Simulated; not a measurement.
# CaB2: energies, forces and stress near the listed structure

Aim: see how energy, forces, stress and gap of CaB2 answer to further strains and shifts, swapped elements, distortions that keep the symmetry. Nothing is relaxed unless a step says so.

Method: DFT PBEsol, scalar-relativistic, plane waves, PAW.

## Step 1: The system as given

It takes space group P6/mmm (No. 191, hexagonal). Conventional cell: a = 3.226 Å, b = 3.226 Å, c = 4.067 Å, α = 90.00°, β = 90.00°, γ = 120.00°. Around Ca (site symmetry 6/mmm) lie 12 B at 2.76 Å. B (site symmetry -6m2) has 3 B at 1.86 Å as nearest neighbours.

As a file:

```
Ca B
1.0
     3.22643    0.00000    0.00000
    -1.61322    2.79417    0.00000
     0.00000    0.00000    4.06739
Ca B
1 2
Cartesian
  0.0000 0.0000 0.0000
  0.0000 1.8628 2.0337
  1.6132 0.9314 2.0337
```

The structure comes from the Materials Project (structure only).

## Step 2: A change within the space group

What differs from the listed cell: strain xx, yy, zz, yz, xz, xy = +2.6, +2.6, +5.6, +0.0, +0.0, +0.0 %.

The input, input.yaml:

```yaml
crystal:
  lattice:
    - [3.3097689785, 0.0, 0.0]
    - [-1.6548844892, 2.866344016, 0.0]
    - [0.0, 0.0, 4.2944744954]
  atoms:
    - { symbol: Ca, position: [0.0, 0.0, 0.0] }
    - { symbol: B, position: [0.33333333, 0.66666667, 0.5] }
    - { symbol: B, position: [0.66666667, 0.33333333, 0.5] }
basis:
  ecutwfc: 420
kpoints:
  mp_grid: { grid: [15, 15, 10] }
hamiltonian:
  xc: pbesol
scf:
  occupations: { method: gaussian, width: 0.1 }
output:
  forces: true
  stress: true
  eigenvalues: true
```

Command:

```
> dft run input.yaml --threads 1 --pin off --max-ram 1331MiB --backend cpu --events-out ev --progress --plain --runs-dir out
```

The program printed (excerpt; [...] marks lines left out):

```text
Warning: RAYON_NUM_THREADS=1 ignored (pool sized by the plan → 1); use --threads N
[...]
Pseudopotentials: kind: paw
Pseudopotential: Ca, paw, valence charge 10, recommended cutoff 420 eV (normal), Ca.paw
Pseudopotential: B, paw, valence charge 3, recommended cutoff 420 eV (normal), B.paw
Functional definition: PBEsol
[...]
Crystal: 3 atoms, lattice volume = 40.741 Å³
Basis set: ecut = 420 eV, 783 PW (Γ), exchange–correlation on 48×48×60 points (8 copies of the dense FFT grid, shifted against one another)
Bands: 12, of which v1, the nominal top of the filled ones, is band 8 counted from 1 (7 counted from 0)
Symmetry: 24 space group operations
Space group: P6/mmm (ITA 191), of the structure as read, at distance tolerance 3.4e-5 Å
k-points: 162 of 2250
[...]
SCF iter   1: F=—  HF=-2099.358621 eV  |F-HF|=—  |Δ(HF+E_count)|=         —  Δρ=3.45e-3  dr2=5.88e-3  ethr=1.77e-3  ⟨swp⟩=6.2  Hψ=13558  notcnv=0
[...]
SCF iter   8: F=-2099.357150 eV  HF=-2099.357150 eV  |F-HF|=6.07e-8  |Δ(HF+E_count)|=   1.19e-6  Δρ=6.85e-6  dr2=7.09e-8  ethr=6.25e-10  ⟨swp⟩=3.7  Hψ=7663  notcnv=0
[...]
SCF converged after 8 iterations
Free energy (F): -2099.357150 eV
[...]
E sigma→0 (E₀):  -2099.355353 eV
Entropy (-TS):   -0.003594 eV (-1.198 meV/atom)
Fermi energy:    8.173075 eV
[...]
--- Forces (eV/Å), atoms counted from 1 ---
  atom   1  Ca    -0.00000000    -0.00000000     0.00000000
  atom   2  B      0.00000000     0.00000000     0.00000000
  atom   3  B     -0.00000000    -0.00000000     0.00000000
[...]
--- Stress (GPa, compression-positive) ---
      -11.523742       0.000000       0.000000
        0.000000     -11.523742       0.000000
        0.000000       0.000000     -15.680964
  P = ⅓ Tr σ = -12.9095 GPa (-129.095 kbar)
--- Band table (eV; the first three rows and the last of 162) ---
  k-point 0: bands = ["-31.7815", "-12.8282", "-12.7005", "-12.7005", "-1.8745", "6.1960", "8.2134", "8.6108", "8.6108", "13.0036", "13.0036", "13.9680"]
[...]
```

Run time: 10 s. Hardware: 1 thread of an x86-64 CPU, shared host; peak memory 0.37 GiB.

## Step 3: A change within a subgroup

Against the listed cell: strain xx, yy, zz, yz, xz, xy = +0.4, +2.7, +3.1, +0.8, +0.5, +2.0 %; atoms moved by 0.15 Å root mean square, at most 0.17 Å.

The input, input.yaml:

```yaml
crystal:
  lattice:
    - [3.2392392125, 0.0645286057, 0.0150674294]
    - [-1.5637361944, 2.837516543, 0.0150990671]
    - [0.0189947206, 0.0329458752, 4.1923016083]
  atoms:
    - { symbol: Ca, position: [-0.0098590206, -0.0098590206, 0.0195099449] }
    - { symbol: B, position: [0.3683489887, 0.6415100319, 0.4902450275] }
    - { symbol: B, position: [0.6415100319, 0.3683489887, 0.4902450275] }
basis:
  ecutwfc: 420
kpoints:
  mp_grid: { grid: [12, 12, 10] }
hamiltonian:
  xc: pbesol
scf:
  occupations: { method: gaussian, width: 0.1 }
output:
  forces: true
  stress: true
  eigenvalues: true
```

Command:

```
> dft run input.yaml --threads 1 --pin off --max-ram 1331MiB --backend cpu --events-out ev --progress --plain --runs-dir out
```

The program printed (excerpt; [...] marks lines left out):

```text
Warning: 1 symmetry operations that the atoms keep within the bar at which the run's group was sought (crystal.symmetry.tolerance 1.0e-5, or twice it) were not taken beside the 1 unitary ones that the detection took (of a slab, those that keep its plane). If the more symmetric cell is [...]
Warning: RAYON_NUM_THREADS=1 ignored (pool sized by the plan → 1); use --threads N
[...]
Pseudopotentials: kind: paw
Pseudopotential: Ca, paw, valence charge 10, recommended cutoff 420 eV (normal), Ca.paw
Pseudopotential: B, paw, valence charge 3, recommended cutoff 420 eV (normal), B.paw
Functional definition: PBEsol
[...]
Crystal: 3 atoms, lattice volume = 38.953 Å³
Basis set: ecut = 420 eV, 759 PW (Γ), exchange–correlation on 48×48×60 points (8 copies of the dense FFT grid, shifted against one another)
Bands: 12, of which v1, the nominal top of the filled ones, is band 8 counted from 1 (7 counted from 0)
Symmetry: 1 space group operations
Space group: P1 (ITA 1), of the structure as read, at distance tolerance 3.4e-5 Å
k-points: 724 of 1440 (time reversal used)
[...]
SCF iter   1: F=—  HF=-2098.907973 eV  |F-HF|=—  |Δ(HF+E_count)|=         —  Δρ=3.34e-3  dr2=4.19e-3  ethr=1.77e-3  ⟨swp⟩=6.3  Hψ=62290  notcnv=0
[...]
SCF iter   8: F=-2098.906493 eV  HF=-2098.906493 eV  |F-HF|=1.88e-8  |Δ(HF+E_count)|=   2.75e-7  Δρ=4.41e-6  dr2=2.29e-8  ethr=6.25e-10  ⟨swp⟩=3.4  Hψ=35367  notcnv=0
[...]
SCF converged after 8 iterations
Free energy (F): -2098.906493 eV
[...]
E sigma→0 (E₀):  -2098.903725 eV
Entropy (-TS):   -0.005536 eV (-1.845 meV/atom)
Fermi energy:    8.916958 eV
[...]
--- Forces (eV/Å), atoms counted from 1 ---
  atom   1  Ca     0.12805484     0.22184102    -0.65895832
  atom   2  B     -4.18673452     2.26936452     0.32944637
  atom   3  B      4.05868343    -2.49119987     0.32942133
[...]
--- Stress (GPa, compression-positive) ---
        9.021030      -8.617703      -1.043591
       -8.617703      -0.929190      -1.808547
       -1.043591      -1.808547     -10.229727
  P = ⅓ Tr σ = -0.7126 GPa (-7.126 kbar)
--- Band table (eV; the first three rows and the last of 724) ---
  k-point 0: bands = ["-31.1894", "-12.2713", "-12.0911", "-12.0819", "-1.6729", "6.5131", "7.5548", "8.9117", "10.2983", "12.5544", "13.6138", "13.9821"]
[...]
```

Wall time 63 s (1 thread of an x86-64 CPU, shared host); peak memory 0.68 GiB.

Sizes of the forces (eV/Å): Ca1 0.71, B2 4.77, B3 4.77.

## Step 4: A change within the space group

What differs from the listed cell: strain xx, yy, zz, yz, xz, xy = +3.5, +3.5, -2.5, +0.0, +0.0, +0.0 %.

The input, input.yaml:

```yaml
crystal:
  lattice:
    - [3.337838922, 0.0, 0.0]
    - [-1.668919461, 2.8906533002, 0.0]
    - [0.0, 0.0, 3.9637955258]
  atoms:
    - { symbol: Ca, position: [0.0, 0.0, 0.0] }
    - { symbol: B, position: [0.33333333, 0.66666667, 0.5] }
    - { symbol: B, position: [0.66666667, 0.33333333, 0.5] }
basis:
  ecutwfc: 420
kpoints:
  mp_grid: { grid: [15, 15, 10] }
hamiltonian:
  xc: pbesol
scf:
  occupations: { method: gaussian, width: 0.1 }
output:
  forces: true
  stress: true
  eigenvalues: true
```

Command:

```
> dft run input.yaml --threads 1 --pin off --max-ram 1331MiB --backend cpu --events-out ev --progress --plain --runs-dir out
```

The program printed (excerpt; [...] marks lines left out):

```text
Warning: RAYON_NUM_THREADS=1 ignored (pool sized by the plan → 1); use --threads N
[...]
Pseudopotentials: kind: paw
Pseudopotential: Ca, paw, valence charge 10, recommended cutoff 420 eV (normal), Ca.paw
Pseudopotential: B, paw, valence charge 3, recommended cutoff 420 eV (normal), B.paw
Functional definition: PBEsol
[...]
Crystal: 3 atoms, lattice volume = 38.245 Å³
Basis set: ecut = 420 eV, 769 PW (Γ), exchange–correlation on 48×48×54 points (8 copies of the dense FFT grid, shifted against one another)
Bands: 12, of which v1, the nominal top of the filled ones, is band 8 counted from 1 (7 counted from 0)
Symmetry: 24 space group operations
Space group: P6/mmm (ITA 191), of the structure as read, at distance tolerance 3.4e-5 Å
k-points: 162 of 2250
[...]
SCF iter   1: F=—  HF=-2099.459487 eV  |F-HF|=—  |Δ(HF+E_count)|=         —  Δρ=3.74e-3  dr2=6.94e-3  ethr=1.77e-3  ⟨swp⟩=6.1  Hψ=13397  notcnv=0
[...]
SCF iter   8: F=-2099.457381 eV  HF=-2099.457381 eV  |F-HF|=9.23e-9  |Δ(HF+E_count)|=   2.46e-7  Δρ=3.07e-6  dr2=1.11e-8  ethr=6.25e-10  ⟨swp⟩=3.1  Hψ=7289  notcnv=0
[...]
SCF converged after 8 iterations
Free energy (F): -2099.457381 eV
[...]
E sigma→0 (E₀):  -2099.454659 eV
Entropy (-TS):   -0.005444 eV (-1.815 meV/atom)
Fermi energy:    8.616135 eV
[...]
--- Forces (eV/Å), atoms counted from 1 ---
  atom   1  Ca    -0.00000000    -0.00000000     0.00000000
  atom   2  B      0.00000000    -0.00000000     0.00000000
  atom   3  B      0.00000000     0.00000000     0.00000000
[...]
--- Stress (GPa, compression-positive) ---
      -12.699773       0.000000       0.000000
        0.000000     -12.699773       0.000000
        0.000000       0.000000       0.991839
  P = ⅓ Tr σ = -8.1359 GPa (-81.359 kbar)
--- Band table (eV; the first three rows and the last of 162) ---
  k-point 0: bands = ["-30.6476", "-11.7589", "-11.5940", "-11.5940", "-1.4156", "7.3334", "8.7870", "8.7870", "9.4486", "14.3902", "14.4150", "14.4150"]
[...]
```

Wall time 10 s (1 thread of an x86-64 CPU, shared host); peak memory 0.37 GiB.

## Step 5: One element swapped, cell strained: B → Tl, first probe

The change: Tl takes all sites of B, and lengths are scaled by 1.213 as a first guess of the size; strain xx, yy, zz, yz, xz, xy = +1.4, +1.4, -0.1, +0.0, +0.0, +0.0 %.

The input, input.yaml:

```yaml
crystal:
  lattice:
    - [3.9660447072, 0.0, 0.0]
    - [-1.9830223535, 3.4346954689, 0.0]
    - [0.0, 0.0, 4.9257918123]
  atoms:
    - { symbol: Ca, position: [0.0, 0.0, 0.0] }
    - { symbol: Tl, position: [0.33333333, 0.66666667, 0.5] }
    - { symbol: Tl, position: [0.66666667, 0.33333333, 0.5] }
basis:
  ecutwfc: 420
kpoints:
  mp_grid: { grid: [6, 6, 4] }
hamiltonian:
  xc: pbesol
scf:
  occupations: { method: gaussian, width: 0.1 }
output:
  forces: true
  stress: true
  eigenvalues: true
```

Command:

```
> dft run input.yaml --threads 1 --pin off --max-ram 1331MiB --backend cpu --events-out ev --progress --plain --runs-dir out
```

The program printed (excerpt; [...] marks lines left out):

```text
[...]
SCF converged after 6 iterations
Free energy (F): -24380.154941 eV
[...]
E sigma→0 (E₀):  -24380.152770 eV
Entropy (-TS):   -0.004342 eV (-1.447 meV/atom)
Fermi energy:    13.395599 eV
[...]
--- Forces (eV/Å), atoms counted from 1 ---
  atom   1  Ca     0.00000000     0.00000000     0.00000000
  atom   2  Tl     0.00000000    -0.00000000     0.00000000
  atom   3  Tl    -0.00000000     0.00000000     0.00000000
[...]
--- Stress (GPa, compression-positive) ---
       82.347743      -0.000000       0.000000
       -0.000000      82.347743       0.000000
        0.000000       0.000000       0.670301
  P = ⅓ Tr σ = 55.1219 GPa (551.219 kbar)
--- Band table (eV; the first three rows and the last of 21) ---
  k-point 0: bands = ["-27.9026", "-9.0657", "-8.9727", "-8.9727", "-2.0886", "-0.7967", "-0.7967", "-0.5325", "-0.5325", "0.2072", "0.2072", "1.5903", "1.5903", "1.8132", "1.8239", "10.5561", "12.9755", "14.6068", "14.6068", "16.7069", "16.7069", "16.7612"]
[...]
```

Wall time 4.3 s (1 thread of an x86-64 CPU, shared host); peak memory 0.35 GiB.

## Step 6: Substitution of an element, cell strained: B → Tl

Changes to input.yaml since step 5:

```diff
@@ -12,3 +12,3 @@
 kpoints:
-  mp_grid: { grid: [6, 6, 4] }
+  mp_grid: { grid: [12, 12, 8] }
 hamiltonian:
```

Command:

```
> dft run input.yaml --threads 1 --pin off --max-ram 1331MiB --backend cpu --events-out ev --progress --plain --runs-dir out
```

The program printed (excerpt; [...] marks lines left out):

```text
Warning: RAYON_NUM_THREADS=1 ignored (pool sized by the plan → 1); use --threads N
[...]
Pseudopotentials: kind: paw
Pseudopotential: Ca, paw, valence charge 10, recommended cutoff 420 eV (normal), Ca.paw
Pseudopotential: Tl, paw, valence charge 13, recommended cutoff 420 eV (normal), Tl.paw
Functional definition: PBEsol
[...]
Crystal: 3 atoms, lattice volume = 67.100 Å³
Basis set: ecut = 420 eV, 1325 PW (Γ), exchange–correlation on 54×54×72 points (8 copies of the dense FFT grid, shifted against one another)
Bands: 22, of which v1, the nominal top of the filled ones, is band 18 counted from 1 (17 counted from 0)
Symmetry: 24 space group operations
Space group: P6/mmm (ITA 191), of the structure as read, at distance tolerance 4.1e-5 Å
k-points: 95 of 1152
[...]
SCF iter   1: F=—  HF=-24380.134885 eV  |F-HF|=—  |Δ(HF+E_count)|=         —  Δρ=4.43e-3  dr2=3.39e-2  ethr=1.77e-3  ⟨swp⟩=7.3  Hψ=11881  notcnv=0
[...]
SCF iter   7: F=-24380.127026 eV  HF=-24380.127026 eV  |F-HF|=1.90e-9  |Δ(HF+E_count)|=   2.41e-8  Δρ=2.33e-6  dr2=5.33e-9  ethr=2.78e-10  ⟨swp⟩=6.7  Hψ=10125  notcnv=0
[...]
SCF converged after 7 iterations
Free energy (F): -24380.127026 eV
[...]
E sigma→0 (E₀):  -24380.123087 eV
Entropy (-TS):   -0.007877 eV (-2.626 meV/atom)
Fermi energy:    13.395215 eV
[...]
--- Forces (eV/Å), atoms counted from 1 ---
  atom   1  Ca     0.00000000    -0.00000000     0.00000000
  atom   2  Tl     0.00000000    -0.00000000     0.00000000
  atom   3  Tl    -0.00000000     0.00000000     0.00000000
[...]
--- Stress (GPa, compression-positive) ---
       81.811737       0.000000       0.000000
        0.000000      81.811737       0.000000
        0.000000       0.000000       0.423570
  P = ⅓ Tr σ = 54.6823 GPa (546.823 kbar)
--- Band table (eV; the first three rows and the last of 95) ---
[... band rows left out ...]
[...]
```

It took 16 s on 1 thread of an x86-64 CPU, shared host; peak memory 0.42 GiB.

## Step 7: All points side by side

| step | case | energy (meV/atom) | pressure (GPa) | largest force (eV/Å) | gap on the mesh (eV) |
| --- | --- | --- | --- | --- | --- |
| 2 | a change within the space group | +0.0 | -12.9 | 0.00 | 0.00 |
| 3 | a change within a subgroup | +150.5* | -0.7 | 4.77 | 0.00 |
| 4 | a change within the space group | -33.1 | -8.1 | 0.00 | 0.00 |
| 6 | substitution of an element, cell strained: B → Tl | n/a | 54.7 | 0.00 | 0.00 |

Energies are counted from step 2, with the smearing taken to zero; a star marks another k mesh, which can shift energies by itself, so starred rows don't rank against the others. Other atoms or functionals have another zero of energy (n/a). A gap of 0.00 means none on the mesh at this level.

In words: Among the distorted cells of the listed formula and level the largest force, 4.77 eV/Å, comes in step 3, shared by 2 atoms. The distorted cells of the listed formula and level show no gap on the mesh. Spin-orbit coupling is left out for Tl.
